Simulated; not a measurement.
# BC5: one candidate of a structure search, part 2 of 3

Aim: relax a trial structure of BC5 and see where it ends.

DFT PBE, scalar-relativistic, plane waves, PAW.

## (4) Rough relaxation on the coarse mesh

Input file input.yaml:

```yaml
crystal:
  lattice:
    - [2.51825227, 0.0, 0.0]
    - [-1.25912613, 2.18087044, 0.0]
    - [0.0, 0.0, 12.24057149]
  atoms:
    - { symbol: B, position: [0.0, 0.0, 0.0] }
    - { symbol: C, position: [0.66666667, 0.33333333, 0.83533365] }
    - { symbol: C, position: [0.0, 0.0, 0.66764224] }
    - { symbol: C, position: [0.66666667, 0.33333333, 0.5] }
    - { symbol: C, position: [0.0, 0.0, 0.33235776] }
    - { symbol: C, position: [0.66666667, 0.33333333, 0.16466635] }
basis:
  ecutwfc: 420
kpoints:
  mp_grid: { grid: [6, 6, 2] }
hamiltonian:
  xc: pbe
scf:
  occupations: { method: gaussian, width: 0.1 }
  lower_state_search: "off"
output:
  forces: true
  stress: true
  eigenvalues: true
relax:
  adjacent_minimum: "off"
  f_tol: 0.04
  max_steps: 70
  cell: { stress_tol: 0.4 }
```

On the command line:

```console
dft run input.yaml --threads 1 --pin off --max-ram 2560MiB --backend cpu --events-out ev --progress --plain --runs-dir out
```

Standard output:

```text
Warning: RAYON_NUM_THREADS=1 ignored (pool sized by the plan → 1); use --threads N
Engine: dft, aarch64-unknown-linux-gnu
Pseudopotentials: kind: paw
Pseudopotential: B, paw, valence charge 3, recommended cutoff 420 eV (normal), B.paw
Pseudopotential: C, paw, valence charge 4, recommended cutoff 420 eV (normal), C.paw
Functional definition: PBE
  parameter kappa = 0.804
  parameter beta = 0.06672455060314922
  exchange = pbe_x(kappa = kappa, mu = beta*pi^2/3)
  correlation = pbe_c(beta = beta)
Crystal: 6 atoms, lattice volume = 67.225 Å³
Basis set: ecut = 420 eV, 1319 PW (Γ), exchange–correlation on 36×36×180 points (8 copies of the dense FFT grid, shifted against one another)
Bands: 18, of which v1, the nominal top of the filled ones, is band 12 counted from 1 (11 counted from 0)
Symmetry: 12 space group operations
Space group: P-6m2 (ITA 187), of the structure as read, at distance tolerance 4.1e-5 Å
k-points: 14 of 72 (time reversal used)
Non-local potential: B, projectors of the file, l = 0: 2, l = 1: 2, l = 2: 1
Non-local potential: C, projectors of the file, l = 0: 2, l = 1: 2, l = 2: 1
PAW form: soft (Blöchl's): semilocal exchange-correlation on the pseudo side does not see the compensation charge
PAW one-centre angular grid: B, 110 points (default); XC on 64 Gauss nodes
PAW one-centre angular grid: C, 110 points (default); XC on 64 Gauss nodes
Initial density: superposition of atomic densities (neutral atoms: chi_scale 0, normalization atom), corrected by the library's trained network
Initial wavefunctions: pseudopotential atomic-orbital guess
Functional: x = pbe(κ = 0.804, μ = 0.2195149727645171), c = pbe(β = 0.06672455060314922)
SCF iter   1: F=—  HF=-1382.518230 eV  |F-HF|=—  |Δ(HF+E_count)|=         —  Δρ=1.33e-2  dr2=1.54e0  ethr=1.77e-3  ⟨swp⟩=4.4  Hψ=962  notcnv=0
preconditioner: auto → none  [metal: Δε(μ)=0.030 eV  Ē_g=7.360 eV  σ=0.100 eV  W_gap=0.16  n_scr=8 (ndim 8)  ℏωp=21.7 eV  f_vac=0.000  D(μ)=4.02/eV (n_scr^D=54)  sad-step TF]
SCF iter   2: F=—  HF=-1382.516731 eV  |F-HF|=—  |Δ(HF+E_count)|=   1.50e-3  Δρ=1.43e-2  dr2=1.70e0  ethr=1.77e-3  ⟨swp⟩=1.0  Hψ=364  notcnv=0
SCF iter   3: F=—  HF=-1382.498505 eV  |F-HF|=—  |Δ(HF+E_count)|=   1.82e-2  Δρ=1.09e-2  dr2=8.80e-1  ethr=1.77e-3  ⟨swp⟩=1.0  Hψ=228  notcnv=0
SCF iter   4: F=—  HF=-1382.477661 eV  |F-HF|=—  |Δ(HF+E_count)|=   2.08e-2  Δρ=3.03e-3  dr2=8.63e-3  ethr=1.77e-3  ⟨swp⟩=1.1  Hψ=230  notcnv=0
SCF iter   5: F=—  HF=-1382.477200 eV  |F-HF|=—  |Δ(HF+E_count)|=   4.61e-4  Δρ=1.05e-3  dr2=1.84e-3  ethr=3.75e-5  ⟨swp⟩=1.0  Hψ=228  notcnv=0
SCF iter   6: F=—  HF=-1382.477207 eV  |F-HF|=—  |Δ(HF+E_count)|=   7.07e-6  Δρ=2.01e-4  dr2=2.87e-5  ethr=8.02e-6  ⟨swp⟩=1.0  Hψ=228  notcnv=0
SCF iter   7: F=—  HF=-1382.477210 eV  |F-HF|=—  |Δ(HF+E_count)|=   3.09e-6  Δρ=5.03e-5  dr2=1.54e-6  ethr=1.25e-7  ⟨swp⟩=1.3  Hψ=292  notcnv=0  defer=8
SCF iter   8: F=—  HF=-1382.477211 eV  |F-HF|=—  |Δ(HF+E_count)|=   1.07e-6  Δρ=1.17e-5  dr2=1.83e-7  ethr=6.70e-9  ⟨swp⟩=2.0  Hψ=387  notcnv=0  defer=8
SCF iter   9: F=-1382.477211 eV  HF=-1382.477211 eV  |F-HF|=1.57e-8  |Δ(HF+E_count)|=   2.88e-8  Δρ=2.39e-6  dr2=1.82e-8  ethr=4.35e-10  ⟨swp⟩=5.3  Hψ=855  notcnv=0
SCF 1 converged in 9 iterations: F = -1382.477211 eV  dr2 = 1.82e-8
relax step   1: F+E_penalty+E_count = -1382.47721100 eV  Δ(F+E_penalty+E_count) = +0.000e0 eV  max|allowed force component| = 2.796e-1 eV/Å  Δτ_max = 0.0000 Å  P = -31.112 GPa  Ω = 67.225 Å³  (9 SCF iters, dr2 threshold 1.00e-7 eV, accepted)
Crystal: 6 atoms, lattice volume = 58.004 Å³
Basis set: ecut = 420 eV, 1065 PW (Γ), exchange–correlation on 36×36×180 points (8 copies of the dense FFT grid, shifted against one another)
Initial density: handed on by an earlier stage of this run
Initial wavefunctions: those handed on with the density
SCF iter   1: F=—  HF=-1384.359870 eV  |F-HF|=—  |Δ(HF+E_count)|=         —  Δρ=1.86e-2  dr2=3.39e0  ethr=3.10e-3  ⟨swp⟩=7.3  Hψ=1393  notcnv=0
preconditioner: auto → none  [insulator: Δε(μ)=0.099 eV  Ē_g=8.109 eV  σ=0.100 eV  W_gap=0.52  n_scr=8 (ndim 8)  ℏωp=23.4 eV  f_vac=0.000  D(μ)=4.28/eV (n_scr^D=54)  ε∞_Penn≈9.3]
SCF iter   2: F=—  HF=-1384.293483 eV  |F-HF|=—  |Δ(HF+E_count)|=   6.64e-2  Δρ=7.17e-3  dr2=5.95e-1  ethr=3.10e-3  ⟨swp⟩=1.7  Hψ=380  notcnv=0  defer=4
SCF iter   3: F=—  HF=-1384.270798 eV  |F-HF|=—  |Δ(HF+E_count)|=   2.27e-2  Δρ=2.54e-3  dr2=1.48e-2  ethr=2.59e-3  ⟨swp⟩=1.1  Hψ=239  notcnv=0  defer=4
SCF iter   4: F=—  HF=-1384.270566 eV  |F-HF|=—  |Δ(HF+E_count)|=   2.32e-4  Δρ=6.60e-4  dr2=8.30e-4  ethr=6.44e-5  ⟨swp⟩=1.0  Hψ=228  notcnv=0  defer=20
SCF iter   5: F=—  HF=-1384.270596 eV  |F-HF|=—  |Δ(HF+E_count)|=   2.95e-5  Δρ=1.41e-4  dr2=4.61e-6  ethr=3.61e-6  ⟨swp⟩=1.0  Hψ=228  notcnv=0  defer=20
SCF iter   6: F=—  HF=-1384.270613 eV  |F-HF|=—  |Δ(HF+E_count)|=   1.71e-5  Δρ=3.74e-5  dr2=6.50e-7  ethr=2.61e-9  ⟨swp⟩=7.4  Hψ=1230  notcnv=0
SCF iter   7: F=-1384.270613 eV  HF=-1384.270613 eV  |F-HF|=4.54e-7  |Δ(HF+E_count)|=   5.22e-7  Δρ=1.41e-5  dr2=5.03e-7  ethr=2.61e-9  ⟨swp⟩=4.3  Hψ=881  notcnv=0
SCF 2 converged in 7 iterations: F = -1384.270613 eV  dr2 = 5.03e-7
relax step   2: F+E_penalty+E_count = -1384.27061272 eV  Δ(F+E_penalty+E_count) = -1.793e0 eV  max|allowed force component| = 4.033e-1 eV/Å  Δτ_max = 0.0167 Å  P = -29.229 GPa  Ω = 58.004 Å³  energy of the carried Pulay correction = +1.529e-2 eV  (7 SCF iters, dr2 threshold 6.00e-7 eV, accepted)
Crystal: 6 atoms, lattice volume = 49.897 Å³
Basis set: ecut = 420 eV, 973 PW (Γ), exchange–correlation on 36×36×180 points (8 copies of the dense FFT grid, shifted against one another)
SCF iter   1: F=—  HF=-1385.759330 eV  |F-HF|=—  |Δ(HF+E_count)|=         —  Δρ=2.36e-2  dr2=4.74e0  ethr=3.10e-3  ⟨swp⟩=7.1  Hψ=1415  notcnv=0
preconditioner: auto → none  [metal: Δε(μ)=0.011 eV  Ē_g=9.013 eV  σ=0.100 eV  W_gap=0.06  n_scr=8 (ndim 8)  ℏωp=25.2 eV  f_vac=0.000  D(μ)=6.16/eV (n_scr^D=94)]
SCF iter   2: F=—  HF=-1385.665067 eV  |F-HF|=—  |Δ(HF+E_count)|=   9.43e-2  Δρ=9.26e-3  dr2=7.08e-1  ethr=3.10e-3  ⟨swp⟩=2.2  Hψ=396  notcnv=0  defer=3
SCF iter   3: F=—  HF=-1385.637508 eV  |F-HF|=—  |Δ(HF+E_count)|=   2.76e-2  Δρ=2.57e-3  dr2=7.02e-3  ethr=3.08e-3  ⟨swp⟩=1.0  Hψ=230  notcnv=0  defer=3
SCF iter   4: F=—  HF=-1385.637383 eV  |F-HF|=—  |Δ(HF+E_count)|=   1.25e-4  Δρ=1.03e-3  dr2=1.93e-3  ethr=3.05e-5  ⟨swp⟩=1.6  Hψ=262  notcnv=0  defer=21
SCF iter   5: F=—  HF=-1385.637351 eV  |F-HF|=—  |Δ(HF+E_count)|=   3.23e-5  Δρ=3.04e-4  dr2=1.60e-4  ethr=8.38e-6  ⟨swp⟩=1.4  Hψ=281  notcnv=0  defer=20
SCF iter   6: F=—  HF=-1385.637352 eV  |F-HF|=—  |Δ(HF+E_count)|=   1.63e-6  Δρ=1.03e-4  dr2=1.66e-5  ethr=6.97e-7  ⟨swp⟩=1.9  Hψ=296  notcnv=0  defer=11
SCF iter   7: F=-1385.637354 eV  HF=-1385.637353 eV  |F-HF|=9.21e-8  |Δ(HF+E_count)|=   1.18e-6  Δρ=2.29e-5  dr2=1.06e-7  ethr=2.61e-9  ⟨swp⟩=5.9  Hψ=1120  notcnv=0
the search or the solves at the SCF's close seem to have found levels that the self-consistency loop had missed (the run counts 1). By its estimate they hold under 1e-12 electrons; where the run keeps them, the occupations were computed again with them
SCF 3 converged in 7 iterations: F = -1385.637354 eV  dr2 = 1.06e-7
relax step   3: F+E_penalty+E_count = -1385.63735353 eV  Δ(F+E_penalty+E_count) = -1.367e0 eV  max|allowed force component| = 4.100e-1 eV/Å  Δτ_max = 0.0366 Å  P = -21.880 GPa  Ω = 49.897 Å³  energy of the carried Pulay correction = +3.072e-2 eV  (7 SCF iters, dr2 threshold 6.00e-7 eV, accepted)
[... from here on, the SCF cycles and remarks between the steps are left out ...]
relax step   4: F+E_penalty+E_count = -1386.44514772 eV  Δ(F+E_penalty+E_count) = -8.078e-1 eV  max|allowed force component| = 7.730e-1 eV/Å  Δτ_max = 0.0535 Å  P = -6.623 GPa  Ω = 42.674 Å³  energy of the carried Pulay correction = +4.639e-2 eV  (10 SCF iters, dr2 threshold 6.00e-7 eV, accepted)
relax step   5: F+E_penalty+E_count = -1386.76228363 eV  Δ(F+E_penalty+E_count) = -3.171e-1 eV  max|allowed force component| = 6.757e-1 eV/Å  Δτ_max = 0.1758 Å  P = +15.993 GPa  Ω = 38.305 Å³  energy of the carried Pulay correction = +5.690e-2 eV  (7 SCF iters, dr2 threshold 6.00e-7 eV, accepted)
relax step   6: F+E_penalty+E_count = -1386.99200279 eV  Δ(F+E_penalty+E_count) = -2.297e-1 eV  max|allowed force component| = 6.657e-1 eV/Å  Δτ_max = 0.0600 Å  P = +6.357 GPa  Ω = 40.538 Å³  energy of the carried Pulay correction = +5.143e-2 eV  (9 SCF iters, dr2 threshold 6.00e-7 eV, accepted)
relax step   7: F+E_penalty+E_count = -1387.37870905 eV  Δ(F+E_penalty+E_count) = -3.867e-1 eV  max|allowed force component| = 2.741e-1 eV/Å  Δτ_max = 0.1930 Å  P = +9.703 GPa  Ω = 42.653 Å³  energy of the carried Pulay correction = +4.644e-2 eV  (7 SCF iters, dr2 threshold 6.00e-7 eV, accepted)
relax step   8: F+E_penalty+E_count = -1387.61896092 eV  Δ(F+E_penalty+E_count) = -2.403e-1 eV  max|allowed force component| = 9.464e-1 eV/Å  Δτ_max = 0.1993 Å  P = +5.497 GPa  Ω = 47.394 Å³  energy of the carried Pulay correction = +3.593e-2 eV  (7 SCF iters, dr2 threshold 6.00e-7 eV, accepted)
relax step   9: F+E_penalty+E_count = -1388.19563938 eV  Δ(F+E_penalty+E_count) = -5.767e-1 eV  max|allowed force component| = 1.558e0 eV/Å  Δτ_max = 0.1227 Å  P = -5.582 GPa  Ω = 52.596 Å³  energy of the carried Pulay correction = +2.535e-2 eV  (9 SCF iters, dr2 threshold 6.00e-7 eV, accepted)
relax step  10: F+E_penalty+E_count = -1390.63618410 eV  Δ(F+E_penalty+E_count) = -2.441e0 eV  max|allowed force component| = 3.396e0 eV/Å  Δτ_max = 0.1950 Å  P = -2.131 GPa  Ω = 54.777 Å³  energy of the carried Pulay correction = +2.118e-2 eV  (13 SCF iters, dr2 threshold 6.00e-7 eV, accepted)
relax step  11: F+E_penalty+E_count = -1394.03051679 eV  Δ(F+E_penalty+E_count) = -3.394e0 eV  max|allowed force component| = 4.906e0 eV/Å  Δτ_max = 0.1927 Å  P = +2.552 GPa  Ω = 56.525 Å³  energy of the carried Pulay correction = +1.795e-2 eV  (9 SCF iters, dr2 threshold 6.00e-7 eV, accepted)
relax step  12: F+E_penalty+E_count = -1396.24108216 eV  Δ(F+E_penalty+E_count) = -2.211e0 eV  max|allowed force component| = 4.732e0 eV/Å  Δτ_max = 0.1968 Å  P = +4.603 GPa  Ω = 56.837 Å³  energy of the carried Pulay correction = +1.738e-2 eV  (9 SCF iters, dr2 threshold 6.00e-7 eV, accepted)
relax step  13: F+E_penalty+E_count = -1397.58992114 eV  Δ(F+E_penalty+E_count) = -1.349e0 eV  max|allowed force component| = 1.332e0 eV/Å  Δτ_max = 0.1975 Å  P = -0.588 GPa  Ω = 56.933 Å³  energy of the carried Pulay correction = +1.721e-2 eV  (11 SCF iters, dr2 threshold 6.00e-7 eV, accepted)
relax step  14: F+E_penalty+E_count = -1397.59120702 eV  Δ(F+E_penalty+E_count) = -1.286e-3 eV  max|allowed force component| = 2.064e0 eV/Å  Δτ_max = 0.1302 Å  P = +6.897 GPa  Ω = 57.697 Å³  energy of the carried Pulay correction = +1.583e-2 eV  (8 SCF iters, dr2 threshold 6.00e-7 eV, accepted)
relax step  15: F+E_penalty+E_count = -1397.65357614 eV  Δ(F+E_penalty+E_count) = -6.237e-2 eV  max|allowed force component| = 4.941e-1 eV/Å  Δτ_max = 0.1036 Å  P = -3.279 GPa  Ω = 56.368 Å³  energy of the carried Pulay correction = +1.824e-2 eV  (11 SCF iters, dr2 threshold 6.00e-7 eV, accepted)
relax step  16: F+E_penalty+E_count = -1397.68609597 eV  Δ(F+E_penalty+E_count) = -3.252e-2 eV  max|allowed force component| = 1.342e-1 eV/Å  Δτ_max = 0.0331 Å  P = -0.383 GPa  Ω = 56.810 Å³  energy of the carried Pulay correction = +1.743e-2 eV  (10 SCF iters, dr2 threshold 6.00e-7 eV, accepted)
relax step  17: F+E_penalty+E_count = -1397.68756067 eV  Δ(F+E_penalty+E_count) = -1.465e-3 eV  max|allowed force component| = 1.463e-2 eV/Å  Δτ_max = 0.0115 Å  P = +0.296 GPa  Ω = 57.198 Å³  energy of the carried Pulay correction = +1.673e-2 eV  (6 SCF iters, dr2 threshold 6.00e-7 eV, accepted)
relax step  18: F+E_penalty+E_count = -1397.68710878 eV  Δ(F+E_penalty+E_count) = +4.519e-4 eV  max|allowed force component| = 1.685e-2 eV/Å  Δτ_max = 0.0109 Å  P = +0.198 GPa  Ω = 57.912 Å³  energy of the carried Pulay correction = +1.545e-2 eV  (8 SCF iters, accepted)
relax step  19: F+E_penalty+E_count = -1397.68590853 eV  Δ(F+E_penalty+E_count) = +1.200e-3 eV  max|allowed force component| = 2.039e-2 eV/Å  Δτ_max = 0.0165 Å  P = +0.060 GPa  Ω = 58.900 Å³  energy of the carried Pulay correction = +1.370e-2 eV  (11 SCF iters, accepted)
relax step  20: F+E_penalty+E_count = -1397.68538613 eV  Δ(F+E_penalty+E_count) = +5.224e-4 eV  max|allowed force component| = 1.928e-2 eV/Å  Δτ_max = 0.0000 Å  P = +0.250 GPa  Ω = 58.900 Å³  stress off target by 4.04e-1 GPa  SCF on the basis re-selected at this cell (its energy is not comparable with the rows above)  (5 SCF iters)
relax step  21: F+E_penalty+E_count = -1397.68824924 eV  Δ(F+E_penalty+E_count) = -2.863e-3 eV  max|allowed force component| = 1.604e-3 eV/Å  Δτ_max = 0.0131 Å  P = +0.044 GPa  Ω = 58.180 Å³  energy of the carried Pulay correction = +2.526e-3 eV  (7 SCF iters, dr2 threshold 4.09e-7 eV, accepted)
iter 1 solved again at ethr=7.35e-7 eV; its pass at ethr=3.10e-3 eV (dr2=1.69e-4 eV) is discarded
SCF iter   1: F=—  HF=-1397.685579 eV  |F-HF|=—  |Δ(HF+E_count)|=         —  Δρ=1.09e-4  dr2=9.50e-7  ethr=7.35e-7  ⟨swp⟩=3.2  Hψ=2065  notcnv=0
preconditioner: auto → LDOS  [insulator: Δε(μ)=0.111 eV  Ē_g=12.800 eV  σ=0.100 eV  W_gap=0.51  n_scr=6 (ndim 8)  ℏωp=23.3 eV  f_vac=0.107  D(μ)=5.45/eV (n_scr^D=66)  ε∞_Penn≈4.3  β→1.0]
SCF iter   2: F=—  HF=-1397.685562 eV  |F-HF|=—  |Δ(HF+E_count)|=   1.67e-5  Δρ=1.43e-5  dr2=2.17e-7  ethr=4.13e-9  ⟨swp⟩=2.0  Hψ=410  notcnv=0
SCF iter   3: F=—  HF=-1397.685562 eV  |F-HF|=—  |Δ(HF+E_count)|=   4.61e-9  Δρ=5.27e-6  dr2=2.08e-8  ethr=9.42e-10  ⟨swp⟩=2.1  Hψ=311  notcnv=0
SCF iter   4: F=-1397.685562 eV  HF=-1397.685562 eV  |F-HF|=2.01e-9  |Δ(HF+E_count)|=   3.19e-9  Δρ=2.29e-6  dr2=3.05e-9  ethr=1.67e-11  ⟨swp⟩=7.3  Hψ=1093  notcnv=0
SCF 22 converged in 4 iterations: F = -1397.685562 eV  dr2 = 3.05e-9
relax step  22: F+E_penalty+E_count = -1397.68556237 eV  Δ(F+E_penalty+E_count) = +2.687e-3 eV  max|allowed force component| = 2.083e-3 eV/Å  Δτ_max = 0.0000 Å  P = -0.017 GPa  Ω = 58.180 Å³  stress off target by 7.71e-2 GPa  SCF on the basis re-selected at this cell (its energy is not comparable with the rows above)  (4 SCF iters)
basis re-selected at this cell: Δ(F+E_penalty+E_count) = +2.687e-3 eV, ΔP = -0.062 GPa vs the last step (what re-selecting the basis moved, of the pressure what is left beyond the Pulay correction that the steps carried, after the strain that the cell walked since its last selection, with what the two solves' SCF thresholds leave and, on support functions, any second-order correction that the steps lacked; it is no measure of the basis error at this ecutwfc). This SCF's stress stands 7.71e-2 GPa from its target on what of the cell is left free (relax.cell.stress_tol is 4.00e-1 GPa) and its largest allowed force component is 2.08e-3 eV/Å (relax.f_tol is 4.00e-2 eV/Å): within both
SCF converged after 4 iterations
Free energy (F): -1397.685562 eV
Harris-Foulkes:  -1397.685562 eV  (|F-HF|=2.01e-9)
Internal energy: -1397.658303 eV  (E = F + TS)
E sigma→0 (E₀):  -1397.671933 eV
Entropy (-TS):   -0.027260 eV (-4.543 meV/atom)
Fermi energy:    5.483700 eV
--- Per-component energies (eV) ---
  E_band       = -67.258101
  E_kinetic    = 481.212947
  E_local      = -1041.987880  (includes V_loc(G=0)·N_el)
  E_nonlocal   = 147.954991
  E_hartree    = 353.534989
  E_xc         = -268.495457
  E_vxc        = -330.533272  (∫ρ·V_xc dr)
  E_paw        = -570.790745  (= ΣΔE_a)
  E_vpaw       = -30.974589  (= ΣTr[D̂ρ^β])
  E_aug_tail   = 0.000022  (compensation charges beyond the density's cutoff)
  E_ewald      = -499.087170
  E_smearing   = -0.027260  (= −TS)
  E_closure    = -0.000000  (closes the sum)
  Σ components = -1397.685562   (vs F -1397.685562, Δ=0.00e0)
--- Forces (eV/Å), atoms counted from 1 ---
  atom   1  B      0.00000000     0.00000000     0.00000000
  atom   2  C      0.00000000    -0.00000000     0.00208316
  atom   3  C      0.00000000     0.00000000     0.00071492
  atom   4  C      0.00000000    -0.00000000    -0.00000000
  atom   5  C      0.00000000     0.00000000    -0.00071492
  atom   6  C      0.00000000    -0.00000000    -0.00208316
  max |Σ_I F_I| component: 7.40e-16 eV/Å
--- Stress (GPa, compression-positive) ---
        0.012356      -0.000000       0.000000
        0.000000       0.012356       0.000000
        0.000000       0.000000      -0.077062
  P = ⅓ Tr σ = -0.0174 GPa (-0.174 kbar)
--- Band table (eV; the first three rows and the last of 14) ---
  k-point 0: bands = ["-17.0792", "-14.4016", "-6.9486", "-4.1050", "0.4980", "0.7371", "0.7371", "2.1164", "2.9586", "2.9586", "6.9880", "7.4801", "8.9983", "8.9983", "9.0120", "9.0120", "11.8565", "11.8565"]
  k-point 1: bands = ["-17.0792", "-14.4017", "-6.9458", "-4.1206", "0.6789", "0.7363", "0.7363", "1.8623", "2.9583", "2.9583", "7.2250", "7.4568", "8.9973", "8.9973", "9.0117", "9.0117", "11.7233", "11.8559"]
  k-point 2: bands = ["-16.4752", "-13.8963", "-6.3390", "-3.4763", "-2.3693", "-0.2762", "-0.0289", "1.3140", "1.9814", "3.2623", "5.8543", "7.7471", "8.5379", "8.8070", "9.4945", "10.5704", "10.7523", "11.3589"]
  k-point 13: bands = ["-12.0158", "-10.9323", "-9.1606", "-6.0672", "-4.1419", "-4.0375", "-1.2965", "-0.2872", "2.0159", "2.5205", "3.7381", "3.9531", "5.3934", "6.3244", "12.1356", "12.3576", "13.2651", "13.5064"]
--- Relaxed structure (20 steps of the walk, 20 accepted, 2 SCFs on fresh bases) ---
  F+E_penalty+E_count = -1397.68556237 eV   max|allowed force component| = 2.083e-3 eV/Å   (the final SCF, on the basis selected at the relaxed cell)
  cell:  # Å, volume = 58.1803 Å³
    - [2.613117263161299, -2.995498044404962e-9, 0.0]
    - [-1.3065586289864721, 2.2630259344631, 0.0]
    - [0.0, 0.0, 9.838470643701113]
  atoms:
    - { symbol: B, position: [-9.251858607474846e-18, -1.8503717008154422e-17, 7.085957863135715e-20] }
    - { symbol: C, position: [0.6666666666666666, 0.3333333333333333, 0.929686705360034] }
    - { symbol: C, position: [-9.251858607474558e-18, -1.850371700815402e-17, 0.5816488111034398] }
    - { symbol: C, position: [0.6666666666666666, 0.3333333333333333, 0.5] }
    - { symbol: C, position: [-9.25185860747457e-18, -1.850371700815402e-17, 0.41835118889656037] }
    - { symbol: C, position: [0.6666666666666666, 0.3333333333333333, 0.07031329463996648] }
```

It took 40 s on 1 thread of Arm Neoverse V2, shared host; peak memory 0.31 GiB.

Step by step:

```csv
step,E - E(step 1) (eV/cell),largest force component (eV/Å),pressure (GPa),volume (Å³)
1,0.0000,0.2796,-31.11,67.22
2,-1.7934,0.4033,-29.23,58.00
3,-3.1601,0.4100,-21.88,49.90
4,-3.9679,0.7730,-6.62,42.67
5,-4.2851,0.6757,15.99,38.30
6,-4.5148,0.6657,6.36,40.54
7,-4.9015,0.2741,9.70,42.65
8,-5.1418,0.9464,5.50,47.39
9,-5.7184,1.5583,-5.58,52.60
10,-8.1590,3.3961,-2.13,54.78
11,-11.5533,4.9061,2.55,56.53
12,-13.7639,4.7323,4.60,56.84
13,-15.1127,1.3317,-0.59,56.93
14,-15.1140,2.0638,6.90,57.70
15,-15.1764,0.4941,-3.28,56.37
16,-15.2089,0.1342,-0.38,56.81
17,-15.2104,0.0146,0.30,57.20
18,-15.2099,0.0168,0.20,57.91
19,-15.2087,0.0204,0.06,58.90
20,-15.2082,0.0193,0.25,58.90
21,-15.2110,0.0016,0.04,58.18
22,-15.2084,0.0021,-0.02,58.18
```

Step 1 is the start. Steps 20, 22 each repeat the geometry before them on a plane-wave basis chosen anew, so the energy can jump there without any move.

|  | before | after | change |
| --- | --- | --- | --- |
| a (Å) | 2.518 | 2.613 | +3.8 % |
| b (Å) | 2.518 | 2.613 | +3.8 % |
| c (Å) | 12.241 | 9.838 | -19.6 % |
| volume (Å³/atom) | 11.20 | 9.70 | -13.5 % |
| shortest distance (Å) | 2.485 | 1.384 | -44.3 % |
| space group (0.01 Å) | P-6m2 | P-6m2 | same |

Forces and stress were held to the start's 12 operations: a distortion of lower symmetry was not tested.

## (5) Spin check on a coarse mesh

Input file input.yaml:

```yaml
crystal:
  lattice:
    - [2.6131172632, 0.0, 0.0]
    - [-1.3065586316, 2.263025933, 0.0]
    - [0.0, 0.0, 9.8384706437]
  atoms:
    - { symbol: B, position: [0.0, 0.0, 0.0] }
    - { symbol: C, position: [0.6666666667, 0.3333333333, 0.9296867054], spin: 1.0 }
    - { symbol: C, position: [0.0, 0.0, 0.5816488111], spin: 1.0 }
    - { symbol: C, position: [0.6666666667, 0.3333333333, 0.5], spin: 1.0 }
    - { symbol: C, position: [0.0, 0.0, 0.4183511889], spin: 1.0 }
    - { symbol: C, position: [0.6666666667, 0.3333333333, 0.0703132946], spin: 1.0 }
basis:
  ecutwfc: 420
kpoints:
  mp_grid: { grid: [6, 6, 2] }
hamiltonian:
  xc: pbe
scf:
  occupations: { method: gaussian, width: 0.1 }
  lower_state_search: "off"
output:
  forces: true
  stress: true
  eigenvalues: true
  populations: true
magnetization:
  spin_polarized: true
```

On the command line:

```console
dft run input.yaml --threads 1 --pin off --max-ram 2560MiB --backend cpu --events-out ev --progress --plain --runs-dir out
```

Standard output, shortened:

```text
[...]
SCF converged after 25 iterations
Magnetization: 0.2183 μB (11.6092 up, 11.3908 down)
Absolute magnetization: 0.2402 μB (∫|ρ↑−ρ↓|, with the PAW one-centre terms)
Spin contamination: 0.0180 ħ² per cell (⟨S²⟩ above its minimum at these occupations)
[...]
--- Löwdin populations: 6 sites ---
  site symbol       q [e]    m [muB]
     0      B      2.9474     0.0000
     1      C      3.9822     0.0003
     2      C      3.9674     0.1169
     3      C      3.8766    -0.0196
     4      C      3.9674     0.1169
     5      C      3.9822     0.0003
  spilling = 0.012032 (of n_electrons = 23.000000)
```

Wall time 6.8 s (1 thread of Arm Neoverse V2, shared host); peak memory 0.29 GiB.

Site by site:

| atom | moment in the atom's sphere (μB) | Löwdin electrons |
| --- | --- | --- |
| B1 | 0.00 | 2.95 |
| C2 | 0.00 | 3.98 |
| C3 | 0.06 | 3.97 |
| C4 | -0.01 | 3.88 |
| C5 | 0.06 | 3.97 |
| C6 | 0.00 | 3.98 |

The Löwdin counts miss 0.28 of the 23 electrons, which the atomic orbitals do not span, so they are no charges.

The same cell is solved with trial moments on C. The largest site moment that stays is 0.06 μB and the cell's total 0.22 μB. The workflow keeps spin only above 0.25 μB on a site, so the next run goes without spin.

(Part 2 of 3 ends here.)
